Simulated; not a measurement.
**C5H2BF7O3: one molecule under many settings**

Aim: run C5H2BF7O3 under a spread of inputs, and see what each costs and gives.

The runs use an electronic-structure code, Gaussian basis; the settings change from run to run.

### 1 The molecule

The geometry comes from an earlier relaxation with PBE0-D4 in a triple-zeta def2 set; it is a stationary point, not always the lowest conformer.

SMILES `O[B-]1(F)OC(C(F)(F)F)=CC(C(F)(F)F)=[O+]1`, 18 atoms, charge 0, spin multiplicity 1.

Atoms are counted from 1 here; the program's logs count them from 0.

Bond lengths: O1–B2 1.387 Å, O1–H17 0.958 Å, B2–F3 1.353 Å, B2–O4 1.545 Å, B2–O16 1.545 Å, O4–C5 1.262 Å, C5–C6 1.530 Å, C5–C10 1.384 Å, C6–F7 1.331 Å, C6–F8 1.328 Å, C6–F9 1.327 Å, C10–C11 1.384 Å, C10–H18 1.076 Å, C11–C12 1.530 Å, C11–O16 1.262 Å, C12–F13 1.331 Å, C12–F14 1.327 Å, C12–F15 1.328 Å. Angles: B2–O1–H17 112.7°, O1–B2–F3 119.0°, O1–B2–O4 108.4°, O1–B2–O16 108.4°, F3–B2–O4 107.6°, F3–B2–O16 107.6°, O4–B2–O16 105.1°, B2–O4–C5 122.6°, O4–C5–C6 113.9°, O4–C5–C10 124.7°, C6–C5–C10 121.4°, C5–C6–F7 111.1°, C5–C6–F8 109.9°, C5–C6–F9 110.1°, F7–C6–F8 108.4°, F7–C6–F9 108.5°, F8–C6–F9 108.7°, C5–C10–C11 115.5° and more.

### 2 RPA/ANO-RCC-VTZP

This run has the search for lower states set to light.

File in.yaml:

```yaml
crystal:
  periodic: [false, false, false]
  atoms:
    - {symbol: O, position_ang: [1.623639, 0.083306, 2.131329]}
    - {symbol: B, position_ang: [0.320437, -0.306147, 1.861002]}
    - {symbol: F, position_ang: [-0.439232, -0.795266, 2.867730]}
    - {symbol: O, position_ang: [-0.431438, 0.897952, 1.250955]}
    - {symbol: C, position_ang: [-0.512694, 1.089494, 0.006556]}
    - {symbol: C, position_ang: [-1.106817, 2.446393, -0.374717]}
    - {symbol: F, position_ang: [-1.142595, 2.599640, -1.696441]}
    - {symbol: F, position_ang: [-2.345986, 2.545364, 0.093545]}
    - {symbol: F, position_ang: [-0.376232, 3.425576, 0.142446]}
    - {symbol: C, position_ang: [-0.147164, 0.166753, -0.957601]}
    - {symbol: C, position_ang: [0.235288, -1.074572, -0.480623]}
    - {symbol: C, position_ang: [0.513528, -2.241144, -1.429957]}
    - {symbol: F, position_ang: [0.395758, -1.863490, -2.700860]}
    - {symbol: F, position_ang: [1.743846, -2.699780, -1.239970]}
    - {symbol: F, position_ang: [-0.348802, -3.225524, -1.202372]}
    - {symbol: O, position_ang: [0.352030, -1.369599, 0.740499]}
    - {symbol: H, position_ang: [1.863577, -0.041053, 3.050526]}
    - {symbol: H, position_ang: [-0.234642, 0.373494, -2.010248]}
basis:
  gaussian: {orbitals: ANO-RCC-VTZP}
hamiltonian: {xc: {name: HSE06}}
correlation: {method: rpa}
scf: {lower_state_search: light}
```

Command:

```bash
$ dft run in.yaml --threads 11 --pin off --events-out ev --progress --plain --max-ram 174080MiB --backend cuda --devices 0, --max-vram 75GiB
```

Output:

```text
Functional definition: HSE06
  name "HSE06"
  cite "Heyd, Scuseria & Ernzerhof, J. Chem. Phys. 118, 8207 (2003) doi:10.1063/1.1564060"
  cite "Krukau, Vydrov, Izmaylov & Scuseria, J. Chem. Phys. 125, 224106 (2006) doi:10.1063/1.2404663"
  cite "Heyd & Scuseria, J. Chem. Phys. 120, 7274 (2004) doi:10.1063/1.1668634"
  cite "Ernzerhof & Perdew, J. Chem. Phys. 109, 3313 (1998) doi:10.1063/1.476928"
  cite "Perdew, Burke & Ernzerhof, Phys. Rev. Lett. 77, 3865 (1996) doi:10.1103/PhysRevLett.77.3865"
  parent pbe
  parameter a = 0.25
  parameter omega = 0.11/bohr
  # The whole range is PBE's own exchange, as in plane waves. The composition of these papers is wPBEh.
  exchange = pbe_x - a*pbe_x_sr(omega) + a*exact_x_sr(omega)
  correlation = pbe_c
3104 factors; integrals over basis functions are off by at most 1.1e-3 eV
159 factors; integrals over basis functions are off by at most 2.0e-6 eV
mean field evaluation 1: about -31049.7156 eV, gradient 9.0e1 eV
mean field evaluation 2: about -31050.3612 eV, gradient 9.0e1 eV
mean field evaluation 4: about -31060.6954 eV, gradient 2.9e1 eV
mean field evaluation 8: about -31062.3915 eV, gradient 1.3e0 eV
mean field evaluation 16: about -31062.4239 eV, gradient 7.3e-4 eV
mean field -31062.42394120 eV, -1141.5230249718 hartree, gradient 6.8e-6 eV, S^2 0.000000; 0 other end points of the search recorded, 0 dependent functions left out
16 core orbitals not correlated: weight in the atoms' cores, before any rotation towards them, 1.000 or more for the frozen orbitals, at most 0.000 for the correlated occupied ones
reference -30947.10524828 eV, -1137.2851411731 hartree; 46, 46 occupied and 446, 446 virtual orbitals, 3104 factors
Total energy: -31073.24087372 eV, -1141.9205399099 hartree
Relativity: scalar
```

Run time: 11 s. Hardware: 1 × H100 with 11 threads of AMD EPYC 7R13, shared host; peak host memory 4.3 GiB.

### 3 B3LYP/6-31G*

This run has atoms shaken by 0.08 Å, D3(BJ) with three-body dispersion, high accuracy.

File in.yaml:

```yaml
crystal:
  periodic: [false, false, false]
  atoms:
    - {symbol: O, position_ang: [1.538983, 0.099698, 2.165395]}
    - {symbol: B, position_ang: [0.426118, -0.280681, 1.788322]}
    - {symbol: F, position_ang: [-0.386665, -0.859526, 2.823535]}
    - {symbol: O, position_ang: [-0.408234, 0.866477, 1.222575]}
    - {symbol: C, position_ang: [-0.593652, 1.278542, -0.060381]}
    - {symbol: C, position_ang: [-1.069261, 2.602770, -0.351562]}
    - {symbol: F, position_ang: [-1.224464, 2.617428, -1.697074]}
    - {symbol: F, position_ang: [-2.167529, 2.519052, 0.081292]}
    - {symbol: F, position_ang: [-0.360477, 3.464525, 0.302438]}
    - {symbol: C, position_ang: [-0.261199, 0.079672, -0.904569]}
    - {symbol: C, position_ang: [0.270229, -1.101845, -0.345663]}
    - {symbol: C, position_ang: [0.590240, -2.313631, -1.279309]}
    - {symbol: F, position_ang: [0.129464, -1.760977, -2.603191]}
    - {symbol: F, position_ang: [1.776710, -2.787611, -1.290642]}
    - {symbol: F, position_ang: [-0.343876, -3.047213, -1.152173]}
    - {symbol: O, position_ang: [0.433908, -1.330764, 0.926691]}
    - {symbol: H, position_ang: [1.839550, -0.102103, 3.000312]}
    - {symbol: H, position_ang: [-0.256613, 0.287505, -1.995668]}
basis:
  gaussian: {orbitals: "6-31G*"}
hamiltonian: {xc: {name: B3LYP}, dispersion: d3bjatm}
accuracy: high
output: {forces: true}
```

Command:

```bash
$ dft run in.yaml --threads 11 --pin off --events-out ev --progress --plain --max-ram 174080MiB --backend cpu
```

Output (excerpt; [...] marks lines left out):

```text
Functional definition: B3LYP
  name "B3LYP"
  cite "Stephens, Devlin, Chabalowski & Frisch, J. Phys. Chem. 98, 11623 (1994) doi:10.1021/j100096a001"
  cite "Becke, Phys. Rev. A 38, 3098 (1988) doi:10.1103/PhysRevA.38.3098"
  cite "Lee, Yang & Parr, Phys. Rev. B 37, 785 (1988) doi:10.1103/PhysRevB.37.785"
  cite "Vosko, Wilk & Nusair, Can. J. Phys. 58, 1200 (1980) doi:10.1139/p80-159"
[...]
5573 factors; integrals over basis functions are off by at most 7.1e-8 eV
[...]
mean field -31050.39264958 eV, -1141.0808831601 hartree, gradient 4.5e-8 eV, S^2 0.000000; 0 other end points of the search recorded, 0 dependent functions left out
[...]
reference -31050.39269067 eV, -1141.0808846699 hartree; 62, 62 occupied and 182, 182 virtual orbitals, 5573 factors
Total energy: -31051.18387493 eV, -1141.1099601554 hartree
[...]
Atom 8 at    -0.360477     3.464525     0.302438 Å, force     1.372117     2.685213    -0.439938 eV/Å
Atom 9 at    -0.261199     0.079672    -0.904569 Å, force    -0.146735     3.469067    -0.771996 eV/Å
Atom 10 at     0.270229    -1.101845    -0.345663 Å, force     0.504473     0.892262    -0.085647 eV/Å
Atom 11 at     0.590240    -2.313631    -1.279309 Å, force     0.246774     9.184822    -3.008036 eV/Å
Atom 12 at     0.129464    -1.760977    -2.603191 Å, force     2.677232    -0.344978     0.452403 eV/Å
Atom 13 at     1.776710    -2.787611    -1.290642 Å, force     1.367108    -0.870910    -0.161605 eV/Å
Atom 14 at    -0.343876    -3.047213    -1.152173 Å, force    -5.649444    -8.093497     2.503795 eV/Å
Atom 15 at     0.433908    -1.330764     0.926691 Å, force     0.403960    -3.195529    -5.787151 eV/Å
Atom 16 at     1.839550    -0.102103     3.000312 Å, force     0.814806    -0.680206     2.963402 eV/Å
Atom 17 at    -0.256613     0.287505    -1.995668 Å, force    -0.059512    -0.814721     0.997511 eV/Å
Dipole moment:     0.174606     0.253100    -0.423433 e Å
```

Run time: 12 s. Hardware: 11 threads of AMD EPYC 7R13, shared host; peak memory 2.4 GiB.

Largest force 12.819 eV/Å, dipole 2.51 D.

### 4 BHLYP/aug-cc-pVDZ

Options: charge -1, multiplicity 2, restricted open-shell orbitals, D3(BJ) dispersion.

File in.yaml:

```yaml
crystal:
  periodic: [false, false, false]
  atoms:
    - {symbol: O, position_ang: [1.623639, 0.083306, 2.131329]}
    - {symbol: B, position_ang: [0.320437, -0.306147, 1.861002]}
    - {symbol: F, position_ang: [-0.439232, -0.795266, 2.867730]}
    - {symbol: O, position_ang: [-0.431438, 0.897952, 1.250955]}
    - {symbol: C, position_ang: [-0.512694, 1.089494, 0.006556]}
    - {symbol: C, position_ang: [-1.106817, 2.446393, -0.374717]}
    - {symbol: F, position_ang: [-1.142595, 2.599640, -1.696441]}
    - {symbol: F, position_ang: [-2.345986, 2.545364, 0.093545]}
    - {symbol: F, position_ang: [-0.376232, 3.425576, 0.142446]}
    - {symbol: C, position_ang: [-0.147164, 0.166753, -0.957601]}
    - {symbol: C, position_ang: [0.235288, -1.074572, -0.480623]}
    - {symbol: C, position_ang: [0.513528, -2.241144, -1.429957]}
    - {symbol: F, position_ang: [0.395758, -1.863490, -2.700860]}
    - {symbol: F, position_ang: [1.743846, -2.699780, -1.239970]}
    - {symbol: F, position_ang: [-0.348802, -3.225524, -1.202372]}
    - {symbol: O, position_ang: [0.352030, -1.369599, 0.740499]}
    - {symbol: H, position_ang: [1.863577, -0.041053, 3.050526]}
    - {symbol: H, position_ang: [-0.234642, 0.373494, -2.010248]}
basis:
  gaussian: {orbitals: aug-cc-pVDZ}
total_charge: -1
magnetization: {spin_polarized: false, initial_magnetization: 1}
hamiltonian: {xc: {name: BHLYP}, dispersion: d3bj}
output: {forces: true}
```

Command:

```bash
$ dft run in.yaml --threads 11 --pin off --events-out ev --progress --plain --max-ram 174080MiB --backend cuda --devices 0, --max-vram 75GiB
```

Output (excerpt; [...] marks lines left out):

```text
Functional definition: BHLYP
  name "BHLYP"
  cite "Becke, J. Chem. Phys. 98, 1372 (1993) doi:10.1063/1.464304"
  cite "Becke, Phys. Rev. A 38, 3098 (1988) doi:10.1103/PhysRevA.38.3098"
  cite "Lee, Yang & Parr, Phys. Rev. B 37, 785 (1988) doi:10.1103/PhysRevB.37.785"
[...]
3706 factors; integrals over basis functions are off by at most 6.6e-4 eV
[...]
mean field -31049.61231476 eV, -1141.0522063842 hartree, gradient 7.1e-5 eV, S^2 0.750000; 0 other end points of the search recorded, 0 dependent functions left out
[...]
reference -31049.61260204 eV, -1141.0522169417 hartree; 63, 62 occupied and 323, 324 virtual orbitals, 3706 factors
Total energy: -31050.22655703 eV, -1141.0747793715 hartree
Atom 0 at     1.623639     0.083306     2.131329 Å, force     1.004287     0.086905     1.155458 eV/Å
[...]
Atom 8 at    -0.376232     3.425576     0.142446 Å, force    -0.093223     1.064227     0.138785 eV/Å
Atom 9 at    -0.147164     0.166753    -0.957601 Å, force    -0.268000    -0.181669     0.395084 eV/Å
Atom 10 at     0.235288    -1.074572    -0.480623 Å, force     0.038904     0.140719    -3.869898 eV/Å
Atom 11 at     0.513528    -2.241144    -1.429957 Å, force    -0.568138     2.778363     1.834899 eV/Å
Atom 12 at     0.395758    -1.863490    -2.700860 Å, force     0.059184    -0.342493    -0.637886 eV/Å
Atom 13 at     1.743846    -2.699780    -1.239970 Å, force     0.575876    -0.863926    -0.296657 eV/Å
Atom 14 at    -0.348802    -3.225524    -1.202372 Å, force    -0.111532    -0.991473    -0.281078 eV/Å
Atom 15 at     0.352030    -1.369599     0.740499 Å, force     0.113593    -0.608851     3.637290 eV/Å
Atom 16 at     1.863577    -0.041053     3.050526 Å, force    -0.184960     0.042966    -0.474372 eV/Å
Atom 17 at    -0.234642     0.373494    -2.010248 Å, force     0.003978    -0.013646     0.066746 eV/Å
Dipole moment:    -0.017540     0.108127    -0.507730 e Å
```

It took 3.7 s on 1 × H100 with 11 threads of AMD EPYC 7R13, shared host.

Largest force 3.873 eV/Å.

### 5 SPW92/def2-TZVPP

Options: atoms shaken by 0.03 Å.

File in.yaml:

```yaml
crystal:
  periodic: [false, false, false]
  atoms:
    - {symbol: O, position_ang: [1.600522, 0.092557, 2.160769]}
    - {symbol: B, position_ang: [0.332244, -0.314033, 1.842397]}
    - {symbol: F, position_ang: [-0.433098, -0.810918, 2.883184]}
    - {symbol: O, position_ang: [-0.424672, 0.898720, 1.216406]}
    - {symbol: C, position_ang: [-0.515079, 1.130995, -0.035616]}
    - {symbol: C, position_ang: [-1.056226, 2.450932, -0.349211]}
    - {symbol: F, position_ang: [-1.158950, 2.624341, -1.700758]}
    - {symbol: F, position_ang: [-2.338477, 2.572180, 0.020310]}
    - {symbol: F, position_ang: [-0.384452, 3.392634, 0.132064]}
    - {symbol: C, position_ang: [-0.209581, 0.147358, -0.939963]}
    - {symbol: C, position_ang: [0.255434, -1.030084, -0.451251]}
    - {symbol: C, position_ang: [0.506881, -2.268279, -1.398047]}
    - {symbol: F, position_ang: [0.413490, -1.831238, -2.733391]}
    - {symbol: F, position_ang: [1.707077, -2.719008, -1.205207]}
    - {symbol: F, position_ang: [-0.386797, -3.225981, -1.213832]}
    - {symbol: O, position_ang: [0.330088, -1.371727, 0.724262]}
    - {symbol: H, position_ang: [1.844212, -0.053795, 3.102007]}
    - {symbol: H, position_ang: [-0.296707, 0.371445, -2.018554]}
basis:
  gaussian: {orbitals: def2-TZVPP}
hamiltonian: {xc: {name: SPW92}}
output: {forces: true}
```

Same command.

Output (excerpt; [...] marks lines left out):

```text
Functional definition: SPW92
  name "SPW92"
  cite "Dirac, Proc. Camb. Phil. Soc. 26, 376 (1930) doi:10.1017/S0305004100016108"
  cite "Slater, Phys. Rev. 81, 385 (1951) doi:10.1103/PhysRev.81.385"
  cite "Perdew & Wang, Phys. Rev. B 45, 13244 (1992) doi:10.1103/PhysRevB.45.13244"
[...]
2732 factors; their error is unknown
[...]
mean field -30853.60897992 eV, -1133.8492166846 hartree, gradient 3.4e-5 eV, S^2 0.000000; 0 other end points of the search recorded, 0 dependent functions left out
[...]
reference -30853.60902288 eV, -1133.8492182635 hartree; 62, 62 occupied and 462, 462 virtual orbitals, 2732 factors
Total energy: -30853.60902288 eV, -1133.8492182635 hartree
Atom 0 at     1.600522     0.092557     2.160769 Å, force     0.533791    -0.064204     0.288401 eV/Å
Atom 1 at     0.332244    -0.314033     1.842397 Å, force    -1.225951    -0.132685     0.838904 eV/Å
[...]
Atom 8 at    -0.384452     3.392634     0.132064 Å, force     1.859898     2.282573     1.428287 eV/Å
Atom 9 at    -0.209581     0.147358    -0.939963 Å, force     0.171706     1.651004    -1.801778 eV/Å
Atom 10 at     0.255434    -1.030084    -0.451251 Å, force    -0.772784    -2.216081    -3.091374 eV/Å
Atom 11 at     0.506881    -2.268279    -1.398047 Å, force    -0.823353     2.220927    -1.529581 eV/Å
Atom 12 at     0.413490    -1.831238    -2.733391 Å, force     0.060845    -0.732521     1.779791 eV/Å
Atom 13 at     1.707077    -2.719008    -1.205207 Å, force     0.703206    -0.529900     0.088140 eV/Å
Atom 14 at    -0.386797    -3.225981    -1.213832 Å, force     0.222695     0.267515     0.009516 eV/Å
Atom 15 at     0.330088    -1.371727     0.724262 Å, force     0.748890     0.024524     3.107082 eV/Å
Atom 16 at     1.844212    -0.053795     3.102007 Å, force    -0.253670     0.066279    -0.636412 eV/Å
Atom 17 at    -0.296707     0.371445    -2.018554 Å, force     0.112433    -0.361541     0.427208 eV/Å
Dipole moment:     0.208631     0.081262    -0.211022 e Å
```

It took 2.4 s on 1 × H100 with 11 threads of AMD EPYC 7R13, shared host.

Largest force 4.314 eV/Å, dipole 1.48 D.

### 6 wB97/def2-mTZVPP

This run has atoms shaken by 0.15 Å.

File in.yaml:

```yaml
crystal:
  periodic: [false, false, false]
  atoms:
    - {symbol: O, position_ang: [1.442290, -0.067445, 2.120326]}
    - {symbol: B, position_ang: [0.263140, -0.555503, 1.765915]}
    - {symbol: F, position_ang: [-0.428045, -1.000387, 2.836456]}
    - {symbol: O, position_ang: [-0.536991, 0.724829, 1.188016]}
    - {symbol: C, position_ang: [-0.573920, 1.049820, 0.219122]}
    - {symbol: C, position_ang: [-1.116197, 2.495010, -0.201358]}
    - {symbol: F, position_ang: [-1.136959, 2.337169, -1.679211]}
    - {symbol: F, position_ang: [-2.568798, 2.573532, -0.108859]}
    - {symbol: F, position_ang: [0.020187, 3.244605, 0.143225]}
    - {symbol: C, position_ang: [-0.190224, 0.244551, -1.231849]}
    - {symbol: C, position_ang: [0.270817, -1.202362, -0.495069]}
    - {symbol: C, position_ang: [0.280914, -2.128551, -1.451011]}
    - {symbol: F, position_ang: [0.212076, -1.946594, -2.547795]}
    - {symbol: F, position_ang: [1.668339, -2.652514, -1.466353]}
    - {symbol: F, position_ang: [-0.312119, -3.132525, -1.037206]}
    - {symbol: O, position_ang: [0.132881, -1.192986, 0.641866]}
    - {symbol: H, position_ang: [2.280783, -0.132551, 3.158393]}
    - {symbol: H, position_ang: [0.099557, 0.250985, -1.938850]}
basis:
  gaussian: {orbitals: def2-mTZVPP}
hamiltonian: {xc: {name: wB97}}
output: {forces: true}
```

Launched as before.

Output (excerpt; [...] marks lines left out):

```text
Functional definition: wB97
  name "wB97"
  cite "Chai & Head-Gordon, J. Chem. Phys. 128, 084106 (2008) doi:10.1063/1.2834918"
  cite "Becke, J. Chem. Phys. 107, 8554 (1997) doi:10.1063/1.475007"
[...]
  # The coefficients of nought are those of the uniform gas.
[...]
      + integral(e_c_pw_opposite_spin*poly(b97_u_opposite, 1, cos1, cos2, cos3, cos4))
2727 factors; their error is unknown
963 factors; integrals over basis functions are off by at most 2.2e-5 eV
[...]
mean field -31045.17350457 eV, -1140.8890831187 hartree, gradient 7.8e-5 eV, S^2 0.000000; 0 other end points of the search recorded, 0 dependent functions left out
[...]
reference -31045.17349268 eV, -1140.8890826816 hartree; 62, 62 occupied and 302, 302 virtual orbitals, 2727 factors
Total energy: -31045.17349268 eV, -1140.8890826816 hartree
[...]
Atom 8 at     0.020187     3.244605     0.143225 Å, force    -3.591755     0.741842    -0.344742 eV/Å
Atom 9 at    -0.190224     0.244551    -1.231849 Å, force    -9.622247    -6.254581    37.474290 eV/Å
Atom 10 at     0.270817    -1.202362    -0.495069 Å, force    -2.295216    15.380555   -10.106486 eV/Å
Atom 11 at     0.280914    -2.128551    -1.451011 Å, force     7.795249    -7.485943    10.355172 eV/Å
Atom 12 at     0.212076    -1.946594    -2.547795 Å, force    -3.858734     4.833528   -17.884343 eV/Å
Atom 13 at     1.668339    -2.652514    -1.466353 Å, force     1.645961     0.023996     1.580638 eV/Å
Atom 14 at    -0.312119    -3.132525    -1.037206 Å, force    -4.874466    -5.933065     1.853954 eV/Å
Atom 15 at     0.132881    -1.192986     0.641866 Å, force    -0.434068    -8.184201     6.368558 eV/Å
Atom 16 at     2.280783    -0.132551     3.158393 Å, force    -4.947194    -0.110393    -5.017318 eV/Å
Atom 17 at     0.099557     0.250985    -1.938850 Å, force    11.180472     2.396220   -29.629084 eV/Å
Dipole moment:     0.120841     0.278734     0.273790 e Å
```

It took 3.2 s on 1 × H100 with 11 threads of AMD EPYC 7R13, shared host.

Largest force 39.192 eV/Å, dipole 1.96 D.

### 7 r2SCAN50/6-31++G**

This run has unrestricted orbitals.

File in.yaml:

```yaml
crystal:
  periodic: [false, false, false]
  atoms:
    - {symbol: O, position_ang: [1.623639, 0.083306, 2.131329]}
    - {symbol: B, position_ang: [0.320437, -0.306147, 1.861002]}
    - {symbol: F, position_ang: [-0.439232, -0.795266, 2.867730]}
    - {symbol: O, position_ang: [-0.431438, 0.897952, 1.250955]}
    - {symbol: C, position_ang: [-0.512694, 1.089494, 0.006556]}
    - {symbol: C, position_ang: [-1.106817, 2.446393, -0.374717]}
    - {symbol: F, position_ang: [-1.142595, 2.599640, -1.696441]}
    - {symbol: F, position_ang: [-2.345986, 2.545364, 0.093545]}
    - {symbol: F, position_ang: [-0.376232, 3.425576, 0.142446]}
    - {symbol: C, position_ang: [-0.147164, 0.166753, -0.957601]}
    - {symbol: C, position_ang: [0.235288, -1.074572, -0.480623]}
    - {symbol: C, position_ang: [0.513528, -2.241144, -1.429957]}
    - {symbol: F, position_ang: [0.395758, -1.863490, -2.700860]}
    - {symbol: F, position_ang: [1.743846, -2.699780, -1.239970]}
    - {symbol: F, position_ang: [-0.348802, -3.225524, -1.202372]}
    - {symbol: O, position_ang: [0.352030, -1.369599, 0.740499]}
    - {symbol: H, position_ang: [1.863577, -0.041053, 3.050526]}
    - {symbol: H, position_ang: [-0.234642, 0.373494, -2.010248]}
basis:
  gaussian: {orbitals: "6-31++G**"}
magnetization: {spin_polarized: true, initial_magnetization: 0}
hamiltonian: {xc: {name: r2SCAN50}}
output: {forces: true}
```

The command is unchanged.

Output (excerpt; [...] marks lines left out):

```text
Functional definition: r2SCAN50
  name "r2SCAN50"
  cite "Bursch, Neugebauer, Ehlert & Grimme, J. Chem. Phys. 156, 134105 (2022) doi:10.1063/5.0086040"
  cite "Furness, Kaplan, Ning, Perdew & Sun, J. Phys. Chem. Lett. 11, 8208 (2020) doi:10.1021/acs.jpclett.0c02405"
  cite "Furness, Kaplan, Ning, Perdew & Sun, J. Phys. Chem. Lett. 11, 9248 (2020) doi:10.1021/acs.jpclett.0c03077"
  parent r2scan
[...]
2670 factors; integrals over basis functions are off by at most 1.1e-3 eV
[...]
mean field -31036.57800309 eV, -1140.5732042656 hartree, gradient 5.8e-5 eV, S^2 0.000000; 1 other end points of the search recorded, 0 dependent functions left out
[...]
reference -31036.57803147 eV, -1140.5732053084 hartree; 62, 62 occupied and 254, 254 virtual orbitals, 2670 factors
Total energy: -31036.57803147 eV, -1140.5732053084 hartree
[...]
Atom 8 at    -0.376232     3.425576     0.142446 Å, force    -0.368212    -0.497203    -0.259643 eV/Å
Atom 9 at    -0.147164     0.166753    -0.957601 Å, force    -0.039667     0.009750    -0.104101 eV/Å
Atom 10 at     0.235288    -1.074572    -0.480623 Å, force     0.041461    -0.078248     0.376249 eV/Å
Atom 11 at     0.513528    -2.241144    -1.429957 Å, force     0.072259    -0.274917    -0.112457 eV/Å
Atom 12 at     0.395758    -1.863490    -2.700860 Å, force     0.049440    -0.161040     0.604482 eV/Å
Atom 13 at     1.743846    -2.699780    -1.239970 Å, force    -0.621273     0.232706    -0.093353 eV/Å
Atom 14 at    -0.348802    -3.225524    -1.202372 Å, force     0.434354     0.503563    -0.112723 eV/Å
Atom 15 at     0.352030    -1.369599     0.740499 Å, force    -0.133597     0.334405    -0.440823 eV/Å
Atom 16 at     1.863577    -0.041053     3.050526 Å, force    -0.118872     0.073079    -0.506160 eV/Å
Atom 17 at    -0.234642     0.373494    -2.010248 Å, force     0.017690    -0.043073     0.218543 eV/Å
Dipole moment:     0.024710     0.107523    -0.440157 e Å
```

Run time: 3.5 s. Hardware: 1 × H100 with 11 threads of AMD EPYC 7R13, shared host.

Largest force 0.675 eV/Å, dipole 2.18 D, ⟨S²⟩ 0.000.

(Part 1 of 2 ends here.)
